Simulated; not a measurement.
# CH5BGeO: one molecule under many settings

How do the results and run time of CH5BGeO respond when the settings are drawn wide?

The runs use an electronic-structure code, Gaussian basis; the settings change from run to run.

## 1. The geometry

The geometry comes from an earlier relaxation with PBE0-D4 in a triple-zeta def2 set; it is a stationary point, not always the lowest conformer.

SMILES `O=C[BH][GeH3]`, 9 atoms, charge 0, spin multiplicity 1.

Atoms are counted from 1 here; the program's logs count them from 0.

Bond lengths: O1–C2 1.222 Å, C2–B3 1.536 Å, C2–H5 1.104 Å, B3–Ge4 2.059 Å, B3–H6 1.194 Å, Ge4–H7 1.537 Å, Ge4–H8 1.543 Å, Ge4–H9 1.538 Å. Angles: O1–C2–B3 99.6°, O1–C2–H5 121.9°, B3–C2–H5 138.5°, C2–B3–Ge4 120.9°, C2–B3–H6 117.3°, Ge4–B3–H6 121.4°, B3–Ge4–H7 111.7°, B3–Ge4–H8 107.8°, B3–Ge4–H9 112.8°, H7–Ge4–H8 107.5°, H7–Ge4–H9 108.8°, H8–Ge4–H9 107.9°.

## 2. revPBE0/aug-pcseg-2

Set apart from the defaults: charge +1, multiplicity 2, restricted open-shell orbitals, D3(BJ) dispersion, the search for lower states set to off.

in.yaml

```yaml
crystal:
  periodic: [false, false, false]
  atoms:
    - {symbol: O, position_ang: [0.029204, 2.199297, 0.167680]}
    - {symbol: C, position_ang: [-0.939754, 1.459839, 0.079667]}
    - {symbol: B, position_ang: [-0.352417, 0.191185, 0.714844]}
    - {symbol: Ge, position_ang: [0.719194, -1.157724, -0.413556]}
    - {symbol: H, position_ang: [-1.891284, 1.796754, -0.367528]}
    - {symbol: H, position_ang: [-0.418678, 0.093658, 1.903055]}
    - {symbol: H, position_ang: [2.094873, -1.452033, 0.205880]}
    - {symbol: H, position_ang: [-0.070322, -2.482634, -0.440937]}
    - {symbol: H, position_ang: [0.917684, -0.694644, -1.866206]}
basis:
  gaussian: {orbitals: aug-pcseg-2}
total_charge: 1
magnetization: {spin_polarized: false, initial_magnetization: 1}
hamiltonian: {xc: {name: revPBE0}, dispersion: d3bj}
scf: {lower_state_search: off}
```

On the command line:

```
$ dft run in.yaml --threads 2 --pin off --events-out ev --progress --plain --max-ram 4352MiB
```

The log of the run:

```text
Functional definition: revPBE0
  name "revPBE0"
  cite "Zhang & Yang, Phys. Rev. Lett. 80, 890 (1998) doi:10.1103/PhysRevLett.80.890"
  cite "Adamo & Barone, J. Chem. Phys. 110, 6158 (1999) doi:10.1063/1.478522"
  cite "Perdew, Burke & Ernzerhof, Phys. Rev. Lett. 77, 3865 (1996) doi:10.1103/PhysRevLett.77.3865"
  parameter a = 0.25
  parameter kappa = 1.245
  parameter beta = 0.06672455060314922
  exchange = (1 - a)*pbe_x(kappa = kappa, mu = beta*pi^2/3) + a*exact_x
  correlation = pbe_c(beta = beta)
these checks for a lower state are left out or cut short: stability, starts, cluster_reference, orbital_swaps, neighbouring_geometries, increment
1381 factors; their error is unknown
mean field evaluation 1: about -60328.1470 eV, gradient 8.0e1 eV
mean field evaluation 2: about -60022.6571 eV, gradient 2.2e2 eV
mean field evaluation 4: about -60334.8257 eV, gradient 6.4e1 eV
mean field evaluation 8: about -60344.9563 eV, gradient 2.1e0 eV
mean field evaluation 16: about -60345.2511 eV, gradient 9.8e-2 eV
mean field -60345.25112558 eV, -2217.6470753848 hartree, gradient 6.0e-6 eV, S^2 0.750000; 0 other end points of the search recorded, 0 dependent functions left out
reference -60345.25117346 eV, -2217.6470771444 hartree; 28, 27 occupied and 284, 285 virtual orbitals, 1381 factors
Total energy: -60345.60020980 eV, -2217.6599039933 hartree
Checks for a lower state left out: stability, starts, cluster_reference, orbital_swaps, neighbouring_geometries, increment
```

Run time: 12 s. Hardware: 2 threads of Arm Neoverse V1, shared host; peak memory 0.84 GiB.

## 3. PBE-QIDH/cc-pVTZ

Set apart from the defaults: density fitting with cc-pVTZ-jkfit.

Changes to in.yaml since step 2:

```diff
@@ -13,6 +13,4 @@
 basis:
-  gaussian: {orbitals: aug-pcseg-2}
-total_charge: 1
-magnetization: {spin_polarized: false, initial_magnetization: 1}
-hamiltonian: {xc: {name: revPBE0}, dispersion: d3bj}
-scf: {lower_state_search: off}
+  gaussian: {orbitals: cc-pVTZ, fitting: {mean_field: cc-pVTZ-jkfit}}
+hamiltonian: {xc: {name: PBE-QIDH}}
+output: {forces: true}
```

The command is unchanged.

The log of the run, shortened:

```text
Functional definition: PBE-QIDH
  name "PBE-QIDH"
  cite "Brémond, Sancho-García, Pérez-Jiménez & Adamo, J. Chem. Phys. 141, 031101 (2014) doi:10.1063/1.4890314"
  cite "Perdew, Burke & Ernzerhof, Phys. Rev. Lett. 77, 3865 (1996) doi:10.1103/PhysRevLett.77.3865"
[...]
594 factors; integrals over basis functions are off by at most 7.3e-1 eV
[...]
mean field -60331.73336339 eV, -2217.1503067870 hartree, gradient 9.0e-6 eV, S^2 0.000000; 0 other end points of the search recorded, 0 dependent functions left out
12 core orbitals not correlated: weight in the atoms' cores, before any rotation towards them, 1.000 or more for the frozen orbitals, at most 0.000 for the correlated occupied ones
reference -60331.73337607 eV, -2217.1503072528 hartree; 16, 16 occupied and 175, 175 virtual orbitals, 594 factors
second order -21.58680047 eV of doubles, -0.00000000 eV of singles
[...]
Total energy: -60338.92897623 eV, -2217.4147406813 hartree
Atom 0 at     0.029204     2.199297     0.167680 Å, force    -0.006956    -0.035780     0.005943 eV/Å
Atom 1 at    -0.939754     1.459839     0.079667 Å, force    -0.230174     0.121695    -0.113691 eV/Å
Atom 2 at    -0.352417     0.191185     0.714844 Å, force     0.094836    -0.120260     0.100045 eV/Å
Atom 3 at     0.719194    -1.157724    -0.413556 Å, force     0.064525    -0.117740    -0.061680 eV/Å
Atom 4 at    -1.891284     1.796754    -0.367528 Å, force     0.202795    -0.063706     0.098954 eV/Å
Atom 5 at    -0.418678     0.093658     1.903055 Å, force    -0.003835     0.030614    -0.152614 eV/Å
Atom 6 at     2.094873    -1.452033     0.205880 Å, force    -0.204253     0.051774    -0.093564 eV/Å
Atom 7 at    -0.070322    -2.482634    -0.440937 Å, force     0.115057     0.193885     0.000222 eV/Å
Atom 8 at     0.917684    -0.694644    -1.866206 Å, force    -0.031995    -0.060482     0.216386 eV/Å
Dipole moment:    -0.408585    -0.119382    -0.021066 e Å
```

It took 14 s on 2 threads of Arm Neoverse V1, shared host; peak memory 0.54 GiB.

Largest force 0.284 eV/Å, dipole 2.05 D.

## 4. PBE/6-31G


Changes to in.yaml since step 3:

```diff
@@ -13,4 +13,5 @@
 basis:
-  gaussian: {orbitals: cc-pVTZ, fitting: {mean_field: cc-pVTZ-jkfit}}
-hamiltonian: {xc: {name: PBE-QIDH}}
+  gaussian: {orbitals: 6-31G}
+hamiltonian: {xc: {name: PBE}}
+accuracy: high
 output: {forces: true}
```

Same command.

The log of the run, shortened:

```text
Functional definition: PBE
  name "PBE"
  cite "Perdew, Burke & Ernzerhof, Phys. Rev. Lett. 77, 3865 (1996) doi:10.1103/PhysRevLett.77.3865"
  parent pbe
[...]
1474 factors; integrals over basis functions are off by at most 5.8e-9 eV
[...]
mean field -60333.86936549 eV, -2217.2288034165 hartree, gradient 3.3e-8 eV, S^2 0.000000; 0 other end points of the search recorded, 0 dependent functions left out
[...]
reference -60333.86936944 eV, -2217.2288035616 hartree; 28, 28 occupied and 38, 38 virtual orbitals, 1474 factors
Total energy: -60333.86936944 eV, -2217.2288035616 hartree
Atom 0 at     0.029204     2.199297     0.167680 Å, force     3.106705     2.536322     0.247381 eV/Å
Atom 1 at    -0.939754     1.459839     0.079667 Å, force    -2.808354    -2.113583    -0.287731 eV/Å
Atom 2 at    -0.352417     0.191185     0.714844 Å, force    -0.109264    -0.261300    -0.152323 eV/Å
Atom 3 at     0.719194    -1.157724    -0.413556 Å, force    -0.109855     0.140528     0.214058 eV/Å
Atom 4 at    -1.891284     1.796754    -0.367528 Å, force    -0.261199    -0.031071    -0.079181 eV/Å
Atom 5 at    -0.418678     0.093658     1.903055 Å, force     0.060163    -0.096206     0.200513 eV/Å
Atom 6 at     2.094873    -1.452033     0.205880 Å, force     0.200704    -0.050077     0.072313 eV/Å
Atom 7 at    -0.070322    -2.482634    -0.440937 Å, force    -0.105865    -0.197212    -0.007572 eV/Å
Atom 8 at     0.917684    -0.694644    -1.866206 Å, force     0.026966     0.072599    -0.207458 eV/Å
Dipole moment:    -0.387536    -0.092147    -0.018843 e Å
```

Run time: 4.2 s. Hardware: 2 threads of Arm Neoverse V1, shared host.

Largest force 4.018 eV/Å, dipole 1.92 D.

## 5. CAM-B3LYP/def2-mTZVP

Options: charge +1, multiplicity 2, restricted open-shell orbitals, D3(BJ) dispersion, relativity set to none.

Changes to in.yaml since step 4:

```diff
@@ -13,5 +13,6 @@
 basis:
-  gaussian: {orbitals: 6-31G}
-hamiltonian: {xc: {name: PBE}}
-accuracy: high
+  gaussian: {orbitals: def2-mTZVP}
+total_charge: 1
+magnetization: {spin_polarized: false, initial_magnetization: 1}
+hamiltonian: {xc: {name: CAM-B3LYP}, dispersion: d3bj, pseudopotentials: {relativity: none}}
 output: {forces: true}
```

Launched as before.

The log of the run, shortened:

```text
Functional definition: CAM-B3LYP
  name "CAM-B3LYP"
  cite "Yanai, Tew & Handy, Chem. Phys. Lett. 393, 51 (2004) doi:10.1016/j.cplett.2004.06.011"
  cite "Iikura, Tsuneda, Yanai & Hirao, J. Chem. Phys. 115, 3540 (2001) doi:10.1063/1.1383587"
  cite "Becke, Phys. Rev. A 38, 3098 (1988) doi:10.1103/PhysRevA.38.3098"
  cite "Lee, Yang & Parr, Phys. Rev. B 37, 785 (1988) doi:10.1103/PhysRevB.37.785"
  cite "Vosko, Wilk & Nusair, Can. J. Phys. 58, 1200 (1980) doi:10.1139/p80-159"
[...]
  # Exact exchange under (alpha + beta erf(omega r))/r, Becke's under what is left of 1/r.
[...]
1082 factors; integrals over basis functions are off by at most 1.0e-3 eV
357 factors; integrals over basis functions are off by at most 1.8e-5 eV
[...]
Total energy: -60350.96551659 eV, -2217.8570753809 hartree
Atom 0 at     0.029204     2.199297     0.167680 Å, force    -1.671693     0.019380    -0.302871 eV/Å
Atom 1 at    -0.939754     1.459839     0.079667 Å, force     1.975258     2.240273    -0.441190 eV/Å
Atom 2 at    -0.352417     0.191185     0.714844 Å, force     0.092141    -1.875279     1.488371 eV/Å
Atom 3 at     0.719194    -1.157724    -0.413556 Å, force     0.232111    -1.055462    -1.169662 eV/Å
Atom 4 at    -1.891284     1.796754    -0.367528 Å, force    -0.146570    -0.329033     0.027358 eV/Å
Atom 5 at    -0.418678     0.093658     1.903055 Å, force    -0.071906     0.148917    -0.329870 eV/Å
Atom 6 at     2.094873    -1.452033     0.205880 Å, force    -0.213075     0.365982     0.307095 eV/Å
Atom 7 at    -0.070322    -2.482634    -0.440937 Å, force    -0.062057     0.330427     0.159850 eV/Å
Atom 8 at     0.917684    -0.694644    -1.866206 Å, force    -0.134210     0.154794     0.260919 eV/Å
Dipole moment:    -0.902981     0.820620     0.246775 e Å
```

Run time: 12 s. Hardware: 2 threads of Arm Neoverse V1, shared host; peak memory 0.45 GiB.

Largest force 3.019 eV/Å.

## 6. LC-wPBE/x2c-TZVPPall

Set apart from the defaults: charge +1, multiplicity 2.

Changes to in.yaml since step 5:

```diff
@@ -13,6 +13,6 @@
 basis:
-  gaussian: {orbitals: def2-mTZVP}
+  gaussian: {orbitals: x2c-TZVPPall}
 total_charge: 1
-magnetization: {spin_polarized: false, initial_magnetization: 1}
-hamiltonian: {xc: {name: CAM-B3LYP}, dispersion: d3bj, pseudopotentials: {relativity: none}}
+magnetization: {spin_polarized: true, initial_magnetization: 1}
+hamiltonian: {xc: {name: LC-wPBE}}
 output: {forces: true}
```

The command is unchanged.

The log of the run, shortened:

```text
Functional definition: LC-wPBE
  name "LC-wPBE"
  cite "Vydrov & Scuseria, J. Chem. Phys. 125, 234109 (2006) doi:10.1063/1.2409292"
  cite "Heyd & Scuseria, J. Chem. Phys. 120, 7274 (2004) doi:10.1063/1.1668634"
  cite "Ernzerhof & Perdew, J. Chem. Phys. 109, 3313 (1998) doi:10.1063/1.476928"
  cite "Perdew, Burke & Ernzerhof, Phys. Rev. Lett. 77, 3865 (1996) doi:10.1103/PhysRevLett.77.3865"
  parent pbe
[...]
1176 factors; their error is unknown
366 factors; integrals over basis functions are off by at most 1.8e-5 eV
[...]
mean field -60935.93514911 eV, -2239.3543128696 hartree, gradient 1.2e-5 eV, S^2 0.767243; 2 other end points of the search recorded, 0 dependent functions left out
[...]
reference -60935.93514912 eV, -2239.3543128698 hartree; 28, 27 occupied and 183, 184 virtual orbitals, 1176 factors
Total energy: -60935.93514912 eV, -2239.3543128698 hartree
Relativity: scalar
Atom 0 at     0.029204     2.199297     0.167680 Å, force    -2.063060    -0.471299    -0.318753 eV/Å
Atom 1 at    -0.939754     1.459839     0.079667 Å, force     2.310388     2.669908    -0.402480 eV/Å
Atom 2 at    -0.352417     0.191185     0.714844 Å, force     0.358721    -2.043312     1.206434 eV/Å
Atom 3 at     0.719194    -1.157724    -0.413556 Å, force     0.310386    -1.070021    -1.092114 eV/Å
Atom 4 at    -1.891284     1.796754    -0.367528 Å, force    -0.199472    -0.310463     0.005659 eV/Å
Atom 5 at    -0.418678     0.093658     1.903055 Å, force    -0.122213     0.164492    -0.202887 eV/Å
Atom 6 at     2.094873    -1.452033     0.205880 Å, force    -0.467863     0.417693     0.170495 eV/Å
Atom 7 at    -0.070322    -2.482634    -0.440937 Å, force     0.040057     0.546896     0.168736 eV/Å
Atom 8 at     0.917684    -0.694644    -1.866206 Å, force    -0.166945     0.096107     0.464911 eV/Å
Dipole moment:    -0.917699     0.882472     0.240003 e Å
```

It took 21 s on 2 threads of Arm Neoverse V1, shared host; peak memory 0.71 GiB.

Largest force 3.554 eV/Å, ⟨S²⟩ 0.767.

(Part 1 of 2 ends here.)
